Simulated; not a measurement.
# Al2O3: P on a O site, part 3 of 4

What does P on a O site do to the electrons of Al2O3? The defect is relaxed in a supercell and its densities are compared with the perfect crystal's.

DFT PBE, scalar-relativistic, plane waves, PAW. The steps go on from the part before.

## Step 4: The neutral defect

input.yaml reads:

```yaml
crystal:
  lattice:
    - [-4.7605, -2.748476, 4.331867]
    - [4.7605, -2.748476, 4.331867]
    - [0.0, 5.496952, 4.331867]
  atoms:
    - { symbol: Al, position: [0.367964647, 0.3512101175, 0.3455379791], spin: 0.2 }
    - { symbol: Al, position: [0.8488247655, 0.84813774, 0.3553035886] }
    - { symbol: Al, position: [0.8526552798, 0.3505923529, 0.8554458844] }
    - { symbol: Al, position: [0.358082018, 0.8543503838, 0.8387730908] }
    - { symbol: Al, position: [0.1485656254, 0.131844788, 0.1532117124], spin: 0.2 }
    - { symbol: Al, position: [0.6516522936, 0.6509664406, 0.143465241] }
    - { symbol: Al, position: [0.6454411444, 0.1416891291, 0.6600032803] }
    - { symbol: Al, position: [0.1491989298, 0.6471439883, 0.6433397389] }
    - { symbol: Al, position: [0.6528364334, 0.1386629434, 0.1427099143] }
    - { symbol: Al, position: [0.1543507454, 0.6879019751, 0.1231525224], spin: 0.2 }
    - { symbol: Al, position: [0.1480917229, 0.1489606531, 0.6417526199] }
    - { symbol: Al, position: [0.6473335481, 0.6458722541, 0.6527664111] }
    - { symbol: Al, position: [0.8118635432, 0.3454943081, 0.3756900889], spin: 0.2 }
    - { symbol: Al, position: [0.3611374229, 0.8469979082, 0.3560743413] }
    - { symbol: Al, position: [0.3508283911, 0.3516995792, 0.8570156841] }
    - { symbol: Al, position: [0.8539250958, 0.8524433652, 0.8460260415] }
    - { symbol: P, position: [0.0762349374, 0.423544363, 0.24942956], spin: 0.27 }
    - { symbol: O, position: [0.5976007725, 0.9021892223, 0.2493803574] }
    - { symbol: O, position: [0.5956388755, 0.4015837697, 0.7502505751] }
    - { symbol: O, position: [0.0982054915, 0.9041475587, 0.7485272299] }
    - { symbol: O, position: [0.2560880121, 0.0860972252, 0.4048199285] }
    - { symbol: O, position: [0.7359988702, 0.6004403309, 0.4084310487] }
    - { symbol: O, position: [0.7508270705, 0.0938368224, 0.9022484677] }
    - { symbol: O, position: [0.2562008214, 0.6025826574, 0.8928383175] }
    - { symbol: O, position: [0.4137353159, 0.2436888856, 0.0939329247] }
    - { symbol: O, position: [0.8993801673, 0.7637545433, 0.0903531942] }
    - { symbol: O, position: [0.8971964646, 0.2435808752, 0.6059633215] }
    - { symbol: O, position: [0.4059399297, 0.7489855873, 0.596523845] }
    - { symbol: O, position: [0.8968053507, 0.0871358474, 0.2505666929] }
    - { symbol: O, position: [0.412627666, 0.6029958251, 0.2481855953] }
    - { symbol: O, position: [0.4019223475, 0.0978629536, 0.7493694593] }
    - { symbol: O, position: [0.9052962067, 0.5944958197, 0.7493852105] }
    - { symbol: O, position: [0.7388387007, 0.4012377678, 0.096148671] }
    - { symbol: O, position: [0.2626860056, 0.9088107331, 0.0858165946] }
    - { symbol: O, position: [0.2512313067, 0.4017481782, 0.5938919635] }
    - { symbol: O, position: [0.7491652103, 0.9013368136, 0.5989461706] }
    - { symbol: O, position: [0.5909968888, 0.2370999796, 0.412945241] }
    - { symbol: O, position: [0.0985635464, 0.7609642235, 0.4026131341] }
    - { symbol: O, position: [0.0980543873, 0.248544185, 0.9048425287] }
    - { symbol: O, position: [0.5984475369, 0.7506357874, 0.8998281271] }
magnetization:
  spin_polarized: true
basis:
  ecutwfc: 420
  fft_grid_basis: typed
kpoints:
  mp_grid: { grid: [3, 3, 3] }
hamiltonian:
  xc: pbe
  pseudopotentials: { kind: paw }
scf:
  occupations: { method: gaussian, width: 0.05 }
output:
  forces: true
  stress: false
  eigenvalues: true
  bader: true
  write_density: true
  volumetric_format: npy
  populations: true
```

The run is started by

```console
$ dft run input.yaml --threads 4 --pin off --max-ram 10240MiB --backend cpu --events-out ev --progress --plain --runs-dir out
```

Standard output:

```text
Warning: RAYON_NUM_THREADS=4 ignored (pool sized by the plan → 4); use --threads N
Engine: dft, x86_64-unknown-linux-gnu
Pseudopotentials: kind: paw
Pseudopotential: Al, paw, valence charge 3, recommended cutoff 420 eV (normal), Al.paw
Pseudopotential: P, paw, valence charge 5, recommended cutoff 420 eV (normal), P.paw
Pseudopotential: O, paw, valence charge 6, recommended cutoff 420 eV (normal), O.paw
Functional definition: PBE
  parameter kappa = 0.804
  parameter beta = 0.06672455060314922
  exchange = pbe_x(kappa = kappa, mu = beta*pi^2/3)
  correlation = pbe_c(beta = beta)
Crystal: 40 atoms, lattice volume = 340.072 Å³
Basis set: ecut = 420 eV, 6681 PW (Γ), exchange–correlation on 96×96×96 points (8 copies of the dense FFT grid, shifted against one another)
Bands: 137, of which v1, the nominal top of the filled ones, is band 96 counted from 1 (95 counted from 0)
Symmetry: 1 space group operations
Space group: P1 (ITA 1), of the structure as read, at distance tolerance 7.0e-5 Å
Magnetic group: BNS 1.1 (UNI 1), of the structure as read, at distance tolerance 7.0e-5 Å
k-points: 14 of 27 (time reversal used)
Non-local potential: Al, projectors of the file, l = 0: 2, l = 1: 2, l = 2: 1
Non-local potential: P, projectors of the file, l = 0: 2, l = 1: 2, l = 2: 2
Non-local potential: O, projectors of the file, l = 0: 2, l = 1: 2, l = 2: 1
PAW form: soft (Blöchl's): semilocal exchange-correlation on the pseudo side does not see the compensation charge
PAW one-centre angular grid: Al, 110 points (default); XC on 64 Gauss nodes
PAW one-centre angular grid: P, 110 points (default); XC on 64 Gauss nodes
PAW one-centre angular grid: O, 110 points (default); XC on 64 Gauss nodes
Initial density: superposition of atomic densities (chi_scale 0.1, normalization cell, long waves kept (reshape's long-wave potential 0.38 eV rms))
Starting moments: Σ|m| = 1.07 μB on 5 of 40 sites
Initial wavefunctions: pseudopotential atomic-orbital guess
Functional: x = pbe(κ = 0.804, μ = 0.2195149727645171), c = pbe(β = 0.06672455060314922)
SCF iter   1: F=—  HF=-22473.120901 eV  |F-HF|=—  |Δ(HF+E_count)|=         —  Δρ=6.26e-2 (↑6.26e-2 ↓6.09e-2)  dr2=5.20e1  dr2_m=8.99e-2  M=0.926 μB ∫|m|=0.959 μB  β_m=0.30  ethr=3.10e-3  ⟨swp⟩=7.6  Hψ=19036  notcnv=0  defer=549
preconditioner: auto → Kerker (q_TF=auto, 2.478 Å⁻¹)  [metal: Δε(μ)=0.044 eV  Ē_g=18.026 eV  σ=0.050 eV  W_gap=0.46  n_scr=86 (ndim 8)  ℏωp=27.8 eV  f_vac=0.000  D(μ)=3.39/eV (n_scr^D=18)]
spin=Collinear: Kerker preconditioning applied to the charge; magnetization (m = ρ↑ − ρ↓) channel mixes plain (no charge-response kernel on spin).
SCF iter   2: F=—  HF=-22463.556609 eV  |F-HF|=—  |Δ(HF+E_count)|=    9.56e0  Δρ=3.61e-2 (↑3.61e-2 ↓3.46e-2)  dr2=2.02e1  dr2_m=5.93e-2  M=0.998 μB ∫|m|=1.025 μB  β_m=0.30  ethr=3.10e-3  ⟨swp⟩=2.2  Hψ=6947  notcnv=0  defer=948
preconditioner: auto → Resta (q_TF=auto, 2.478 Å⁻¹)  ε∞=3.5  [insulator: Δε(μ)=0.162 eV  Ē_g=17.625 eV  σ=0.050 eV  W_gap=0.98  n_scr=86 (ndim 8)  ℏωp=27.8 eV  f_vac=0.000  D(μ)=0.15/eV (n_scr^D=0)  ε∞_Penn≈3.5]
spin=Collinear: Resta preconditioning applied to the charge; magnetization (m = ρ↑ − ρ↓) channel mixes plain (no charge-response kernel on spin).
SCF iter   3: F=—  HF=-22458.277123 eV  |F-HF|=—  |Δ(HF+E_count)|=    5.28e0  Δρ=1.73e-2 (↑1.73e-2 ↓1.73e-2)  dr2=3.46e0  dr2_m=3.34e-2  M=1.000 μB ∫|m|=1.032 μB  β_m=0.30  ethr=3.10e-3  ⟨swp⟩=3.0  Hψ=5927  notcnv=0  defer=948
SCF iter   4: F=—  HF=-22457.533809 eV  |F-HF|=—  |Δ(HF+E_count)|=   7.43e-1  Δρ=5.44e-3 (↑4.97e-3 ↓5.44e-3)  dr2=1.47e-1  dr2_m=2.24e-2  M=1.000 μB ∫|m|=1.040 μB  β_m=0.30  ethr=1.81e-3  ⟨swp⟩=3.2  Hψ=6829  notcnv=0  defer=951
SCF iter   5: F=—  HF=-22457.555326 eV  |F-HF|=—  |Δ(HF+E_count)|=   2.15e-2  Δρ=3.27e-3 (↑2.97e-3 ↓3.27e-3)  dr2=5.71e-2  dr2_m=1.32e-2  M=1.000 μB ∫|m|=1.047 μB  β_m=0.30  ethr=7.68e-5  ⟨swp⟩=2.5  Hψ=6660  notcnv=0  defer=956
SCF iter   6: F=—  HF=-22457.573381 eV  |F-HF|=—  |Δ(HF+E_count)|=   1.81e-2  Δρ=1.73e-3 (↑1.73e-3 ↓1.62e-3)  dr2=1.89e-3  dr2_m=8.01e-3  M=1.000 μB ∫|m|=1.053 μB  β_m=0.30  ethr=2.99e-5  ⟨swp⟩=2.0  Hψ=5116  notcnv=0  defer=956
SCF iter   7: F=—  HF=-22457.582257 eV  |F-HF|=—  |Δ(HF+E_count)|=   8.88e-3  Δρ=1.29e-3 (↑1.29e-3 ↓1.22e-3)  dr2=7.51e-4  dr2_m=4.67e-3  M=1.000 μB ∫|m|=1.059 μB  β_m=0.30  ethr=9.91e-7  ⟨swp⟩=2.5  Hψ=5702  notcnv=0  defer=956
Mixer restart at iter 7: flushing history
spin-set hold released at iteration 7 (site moments contracting): the magnetisation degrees of freedom join the quasi-Newton model from the next iteration; the mixer history was flushed
SCF iter   8: F=—  HF=-22457.587451 eV  |F-HF|=—  |Δ(HF+E_count)|=   5.19e-3  Δρ=9.70e-4 (↑9.70e-4 ↓9.47e-4)  dr2=4.47e-4  dr2_m=2.72e-3  M=1.000 μB ∫|m|=1.064 μB  β_m=0.65  ethr=3.93e-7  ⟨swp⟩=2.5  Hψ=4956  notcnv=0  defer=956
SCF iter   9: F=—  HF=-22457.595153 eV  |F-HF|=—  |Δ(HF+E_count)|=   7.70e-3  Δρ=9.21e-5 (↑6.60e-5 ↓9.21e-5)  dr2=4.68e-5  dr2_m=1.19e-5  M=1.000 μB ∫|m|=1.084 μB  β_m=0.80  ethr=2.34e-7  ⟨swp⟩=3.4  Hψ=7703  notcnv=0  defer=956
SCF iter  10: F=—  HF=-22457.595834 eV  |F-HF|=—  |Δ(HF+E_count)|=   6.80e-4  Δρ=3.99e-5 (↑3.32e-5 ↓3.99e-5)  dr2=1.28e-5  dr2_m=3.45e-7  M=1.000 μB ∫|m|=1.086 μB  β_m=0.73  ethr=2.45e-8  ⟨swp⟩=2.4  Hψ=5838  notcnv=0  defer=956
SCF iter  11: F=—  HF=-22457.595832 eV  |F-HF|=—  |Δ(HF+E_count)|=   1.76e-6  Δρ=1.18e-5 (↑1.18e-5 ↓9.53e-6)  dr2=1.05e-6  dr2_m=5.68e-8  M=1.000 μB ∫|m|=1.086 μB  β_m=0.79  ethr=6.72e-9  ⟨swp⟩=2.1  Hψ=5477  notcnv=0  defer=956
SCF iter  12: F=—  HF=-22457.595832 eV  |F-HF|=—  |Δ(HF+E_count)|=   2.71e-7  Δρ=2.93e-6 (↑2.76e-6 ↓2.93e-6)  dr2=1.01e-7  dr2_m=4.63e-9  M=1.000 μB ∫|m|=1.086 μB  β_m=0.89  ethr=5.24e-11  ⟨swp⟩=16.7  Hψ=27303  notcnv=0
SCF iter  13: F=-22457.595832 eV  HF=-22457.595832 eV  |F-HF|=2.47e-8  |Δ(HF+E_count)|=   7.28e-8  Δρ=2.06e-6 (↑2.06e-6 ↓2.01e-6)  dr2=3.80e-8  dr2_m=2.97e-10  M=1.000 μB ∫|m|=1.086 μB  ethr=5.24e-11  ⟨swp⟩=4.1  Hψ=10755  notcnv=0
SCF 1 converged in 13 iterations: F = -22457.595832 eV  dr2 = 3.80e-8
SCF converged after 13 iterations
Magnetization: 1.0000 μB (96.0000 up, 95.0000 down)
Absolute magnetization: 1.0896 μB (∫|ρ↑−ρ↓|, with the PAW one-centre terms)
Spin contamination: 0.0034 ħ² per cell (⟨S²⟩ above its minimum at these occupations)
Per-site moments (μB) at R_I (Å): [(0.007771410564501683, 0.7337893492774875), (0.00040890235283482613, 0.750699112265643), (-0.00024144931156151237, 0.7655929227644191), (0.00011662256351339303, 0.7471108410958677), (0.007756644414666203, 0.7337942048842312), (0.000408933786270793, 0.7507465184795947), (0.00011651222675618292, 0.7470904003248403), (-0.0002414873703327317, 0.7656512128173748), (0.00014475654317590663, 0.746536687218015), (-0.001160906744629271, 0.7284583307821936), (0.001482530761262429, 0.7591198021782005), (-8.16455462856098e-6, 0.7497566236973465), (-0.001164014611256433, 0.7284201153937624), (0.00014583206650352972, 0.746509105722875), (0.001486086258435815, 0.7591283509705322), (-7.821313257056081e-6, 0.7497668178853232), (0.273990173273536, 0.8590877937981162), (0.0020218319967791926, 0.7508691392457104), (0.0014064383161895859, 0.7606990272984222), (0.001401776724762117, 0.7606963168871381), (0.002879166879985603, 0.7517475635234343), (0.005141690345678282, 0.7497566236973465), (0.0011808654072906616, 0.746536687218015), (0.011208478303439268, 0.757414706011437), (0.0028620469565061733, 0.7517509752878125), (0.005179116972010294, 0.7497668178853232), (0.011201667412675368, 0.7573802427551604), (0.0011800066737645512, 0.746509105722875), (0.012505622065545483, 0.750699112265643), (0.01250754070594795, 0.7507465184795947), (0.0015253261635964697, 0.7470904003248403), (1.5135005267068425e-5, 0.7677770100195135), (0.027332021773303555, 0.7643736390082122), (6.68315988117103e-5, 0.7284583307821936), (0.049764849255627346, 0.7659672378042565), (0.0001412032462363416, 0.7618613761179008), (6.59493172165594e-5, 0.7284201153937624), (0.027261701013750105, 0.7643871455321255), (0.04965128620400304, 0.7659562013116575), (0.00014150827167354313, 0.7618592870489329)]
Free energy (F): -22457.595832 eV
Harris-Foulkes:  -22457.595832 eV  (|F-HF|=2.47e-8)
Internal energy: -22457.595832 eV  (E = F + TS)
E sigma→0 (E₀):  -22457.595832 eV
Fermi energy:    10.672507 eV
--- Per-component energies (eV) ---
  E_band       = 339.622706
  E_kinetic    = 4660.656993
  E_local      = -7693.561133  (includes V_loc(G=0)·N_el)
  E_nonlocal   = 1294.398369
  E_hartree    = 2878.048524
  E_xc         = -2451.886829
  E_vxc        = -2767.456036  (∫ρ·V_xc dr)
  E_paw        = -11703.667736  (= ΣΔE_a)
  E_vpaw       = -910.583871  (= ΣTr[D̂ρ^β])
  E_aug_tail   = 0.058289  (compensation charges beyond the density's cutoff)
  E_ewald      = -9441.642310
  E_smearing   = -0.000000  (= −TS)
  E_closure    = 0.000000  (closes the sum)
  Σ components = -22457.595832   (vs F -22457.595832, Δ=0.00e0)
--- Forces (eV/Å), atoms counted from 1 ---
  atom   1  Al     0.00315512     0.00206427    -0.01067075
  atom   2  Al    -0.00143166     0.00041940     0.00054219
  atom   3  Al    -0.00246725    -0.00026918     0.00353953
  atom   4  Al     0.00059447     0.00152806    -0.00041151
  atom   5  Al     0.00308387    -0.00189159     0.01032053
  atom   6  Al    -0.00021403    -0.00085039    -0.00020718
  atom   7  Al    -0.00001851    -0.00071071     0.00175155
  atom   8  Al    -0.00208281    -0.00121464    -0.00488819
  atom   9  Al     0.00142306    -0.00224528    -0.00347782
  atom  10  Al     0.00223304     0.00105196    -0.00398005
  atom  11  Al     0.00183735     0.00212585     0.00054823
  atom  12  Al     0.00289897    -0.00119007    -0.00114686
  atom  13  Al     0.00046346    -0.00177685     0.00259287
  atom  14  Al     0.00185721     0.00186697     0.00099121
  atom  15  Al     0.00100004    -0.00166948    -0.00054343
  atom  16  Al     0.00233710     0.00060486     0.00196667
  atom  17  P     -0.00667383    -0.00236858    -0.00211840
  atom  18  O     -0.00358119    -0.00022928     0.00070490
  atom  19  O     -0.00212794    -0.00126625     0.00066656
  atom  20  O     -0.00239150     0.00027120    -0.00127041
  atom  21  O     -0.00600847     0.00075025    -0.00351412
  atom  22  O      0.00374125     0.00281297    -0.00018180
  atom  23  O      0.00235052     0.00043503    -0.00024970
  atom  24  O     -0.00085316    -0.00289077    -0.00154931
  atom  25  O     -0.00217257     0.00074317     0.00365951
  atom  26  O      0.00520961    -0.00215570    -0.00113489
  atom  27  O     -0.00026411     0.00100453     0.00056931
  atom  28  O      0.00026898     0.00100342     0.00069265
  atom  29  O      0.00064405     0.00024074     0.00427974
  atom  30  O     -0.00128214    -0.00077872    -0.00237351
  atom  31  O     -0.00040245     0.00013643     0.00074243
  atom  32  O      0.00085382     0.00037191    -0.00040211
  atom  33  O      0.00036071     0.00156164    -0.00875959
  atom  34  O     -0.00185216    -0.00095302     0.00118834
  atom  35  O     -0.00137389     0.00109596     0.00307039
  atom  36  O      0.00112074    -0.00101309     0.00117616
  atom  37  O     -0.00108598     0.00212651    -0.00112821
  atom  38  O      0.00096431     0.00007703     0.01102969
  atom  39  O     -0.00064007    -0.00000089    -0.00049260
  atom  40  O      0.00052365     0.00117908    -0.00153171
  max |Σ_I F_I| component: 3.28e-6 eV/Å
--- Band table (eV; the first three rows and the last of 28) ---
  k-point 0 ↑: bands = ["-11.3011", "-10.3483", "-10.1078", "-10.0563", "-9.7378", "-9.3770", "-9.3767", "-9.3582", "-9.2406", "-9.2112", "-9.0099", "-8.9832", "-8.9666", "-8.7995", "-8.7787", "-8.7158", "-8.6135", "-8.5818", "-8.5127", "-8.3606", "-8.3321", "-8.1831", "-8.1743", "-0.7692", "1.0357", "1.7556", "1.7567", "1.8467", "2.1507", "2.1718", "2.2809", "2.3052", "2.3628", "2.6754", "3.1572", "3.1822", "3.2778", "3.3235", "3.4013", "3.4628", "3.5672", "3.6073", "3.6571", "3.7987", "3.8163", "3.9018", "3.9302", "4.0946", "4.1632", "4.2493", "4.3466", "4.5868", "4.7388", "4.9397", "4.9504", "5.0431", "5.2289", "5.3357", "5.4560", "5.4704", "5.7429", "5.7608", "5.7993", "6.0915", "6.1776", "6.2599", "6.3266", "6.3728", "6.3881", "6.5136", "6.5304", "6.5550", "6.6376", "6.6796", "6.7526", "6.7738", "6.7783", "6.8032", "6.9491", "6.9683", "6.9798", "7.1335", "7.1688", "7.1703", "7.2565", "7.3428", "7.4732", "7.5260", "7.6414", "7.6955", "7.7843", "7.8607", "7.9371", "9.6207", "9.9656", "10.1525", "14.5474", "16.7154", "16.7248", "16.9501", "17.0893", "17.2584", "17.4291", "17.6239", "17.7732", "18.0481", "18.1482", "18.2381", "18.2793", "18.3941", "18.4073", "18.9910", "18.9977", "19.1458", "19.1760", "19.3369", "19.3789", "19.4695", "19.4809", "19.5533", "19.7027", "19.8654", "19.9585", "20.0983", "20.1909", "20.2141", "20.4009", "20.5085", "20.6046", "20.7034", "20.8472", "20.9339", "20.9997", "21.0166", "21.2330", "21.4578", "21.5038"]
[... 3 lines left out ...]
--- Löwdin populations: 40 sites ---
  site symbol       q [e]    m [muB]
     0     Al      1.8159     0.0315
     1     Al      1.7045     0.0010
     2     Al      1.7070    -0.0013
     3     Al      1.7001     0.0001
     4     Al      1.8159     0.0315
     5     Al      1.7045     0.0010
     6     Al      1.7001     0.0001
     7     Al      1.7070    -0.0013
     8     Al      1.6995    -0.0002
     9     Al      1.8672    -0.0036
    10     Al      1.7049     0.0051
    11     Al      1.7074    -0.0002
    12     Al      1.8672    -0.0036
    13     Al      1.6995    -0.0002
    14     Al      1.7049     0.0051
    15     Al      1.7074    -0.0002
    16      P      5.2019     0.6768
    17      O      6.8082     0.0021
    18      O      6.8004     0.0016
    19      O      6.8004     0.0016
    20      O      6.8047     0.0032
    21      O      6.8055     0.0060
    22      O      6.8074     0.0013
    23      O      6.7992     0.0121
    24      O      6.8047     0.0032
    25      O      6.8055     0.0060
    26      O      6.7992     0.0120
    27      O      6.8074     0.0013
    28      O      6.8008     0.0141
    29      O      6.8008     0.0141
    30      O      6.8082     0.0017
    31      O      6.7958     0.0001
    32      O      6.7916     0.0304
    33      O      6.8066     0.0002
    34      O      6.7823     0.0533
    35      O      6.8019     0.0002
    36      O      6.8066     0.0002
    37      O      6.7916     0.0304
    38      O      6.7824     0.0531
    39      O      6.8019     0.0002
  spilling = 0.008231 (of n_electrons = 191.000000)
--- Bader charges: 40 sites ---
  site symbol  charge [e]  shift [e]    m [muB]
     0     Al      2.5131     0.0018     0.0133
     1     Al      2.5509     0.0019     0.0006
     2     Al      2.5485     0.0018    -0.0004
     3     Al      2.5523     0.0019     0.0002
     4     Al      2.5131     0.0018     0.0133
     5     Al      2.5509     0.0019     0.0006
     6     Al      2.5523     0.0019     0.0002
     7     Al      2.5485     0.0018    -0.0004
     8     Al      2.5501     0.0021     0.0002
     9     Al      2.5022     0.0022    -0.0012
    10     Al      2.5499     0.0018     0.0022
    11     Al      2.5510     0.0020     0.0000
    12     Al      2.5022     0.0022    -0.0012
    13     Al      2.5501     0.0021     0.0002
    14     Al      2.5499     0.0018     0.0022
    15     Al      2.5510     0.0020     0.0000
    16      P     -1.6163     0.0007     0.6797
    17      O     -1.6967     0.0014     0.0026
    18      O     -1.6973     0.0012     0.0021
    19      O     -1.6973     0.0012     0.0021
    20      O     -1.6949     0.0013     0.0044
    21      O     -1.7045     0.0013     0.0062
    22      O     -1.7064     0.0013     0.0014
    23      O     -1.7000     0.0013     0.0147
    24      O     -1.6948     0.0013     0.0044
    25      O     -1.7045     0.0013     0.0063
    26      O     -1.7000     0.0013     0.0147
    27      O     -1.7064     0.0013     0.0014
    28      O     -1.6857     0.0013     0.0161
    29      O     -1.6858     0.0013     0.0161
    30      O     -1.7008     0.0014     0.0023
    31      O     -1.7004     0.0011     0.0000
    32      O     -1.6789     0.0012     0.0328
    33      O     -1.7160     0.0020     0.0002
    34      O     -1.6762     0.0011     0.0649
    35      O     -1.7010     0.0013     0.0003
    36      O     -1.7160     0.0020     0.0002
    37      O     -1.6790     0.0012     0.0327
    38      O     -1.6763     0.0011     0.0648
    39      O     -1.7010     0.0013     0.0003
  estimated error of the sums over rays = 5.6e-4 e
```

Wall time 2.5 min (4 threads of Intel Xeon Platinum 8488C (Sapphire Rapids), shared host); peak memory 1.8 GiB.

Spin density, up less down.

Spin density, up less down in a lattice plane of the grid's cell (edges 7.00 and 7.00 Å, at 0.248 of the third edge), which holds P and O.

Values in 10⁻³ e/Å³, 12 rows by 12 columns:
```
 -0.05   0.06   0.08   0.06   0.05   0.08   0.53   2.87   2.13   0.10   1.06   0.59
 -0.20  -0.02   0.03  -0.14  -0.02   0.12   0.33   2.14   0.27   0.03   0.11   0.06
 -0.14   0.04   0.15  -0.18  -0.09   0.80   0.64   0.10   0.03  -0.10   0.03   0.00
 -1.69  -3.01  -1.64  -0.45   1.68   7.16   5   1.07   0.10   0.03  -0.02  -0.37
 -5.12  -2.32   4.37   0.14  13.05  26.39   2.83   0.60   0.06   0  -0.38  -2.12
 -7.25   9.81  40.59  15   0.18   3.26  -0.17  -0.05  -0.20  -0.14  -1.66  -4.81
 13.95   2.22  30.75  24.69   3.91  -0.03   0.05   0.07  -0.03   0.12  -2.95  -1.14
 45.11  36.36 -13.52   0.40   1.81   0.37   0.11   0.09   0.02   0.17  -1.64   5.31
 16.20  26.98   1.31  -4.34   0.40   0.27  -0.03   0.06  -0.15  -0.18  -0.45   0.31
  0.23   4.14   1.87   0.39   0.10   0   0.04   0.05  -0.02  -0.09   1.71  12.95
  3.24  -0.03   0.37   0.28   0.01  -0.03   0.01   0.08   0.12   0.78   7  26.78
 -0.17   0.05   0.12  -0.03   0.04   0.01  -0.07   0.53   0.33   0.64   4.91   2.75
```
Columns run along the first of these edges and rows up along the second, over one cell in 12 and 12 even steps from the bottom left corner. Atoms in the plane (fractional): P at (0.08, 0.42), O at (0.60, 0.90), O at (0.90, 0.09), O at (0.41, 0.60).

**What does the spin density show?**

The supercell carries 1.0 μB.
The unpaired spin is localised: over 95 % lies on the atoms within 3.2 Å of the site, which are 50 % of all atoms; mostly on the P atom at the site (65 %) and two O atoms 2.7 Å from the site (15 % together).

Density of the defect cell less that of the perfect one in a lattice plane of the grid's cell (edges 7.00 and 7.00 Å, at 0.248 of the third edge), which holds P and O.

Ten even steps from '0' (-7.01 e/Å³) to '9' (1.06 e/Å³):
```
888888888888888888888888
888888888888888888888888
888888888888888888888888
888888888888888888888888
888888888888888888888888
888888888899888888888888
888888888899988888888888
888888887789988888888888
999988887788888888888888
987888888888888888888889
852378888888888888888899
730058888888888888888899
864478888888888888888888
888888888888888888888888
888888888888888888888888
888888888888888888888888
888888888888888888888777
888888888888888888889887
888888888888888888889998
888888888888888888889998
```
Columns run along the first of these edges and rows up along the second, over one cell in 24 and 20 even steps from the bottom left corner. Atoms in the plane (fractional): P at (0.08, 0.42), O at (0.60, 0.90), O at (0.90, 0.09), O at (0.41, 0.60).

(Continued in part 4 of 4.)
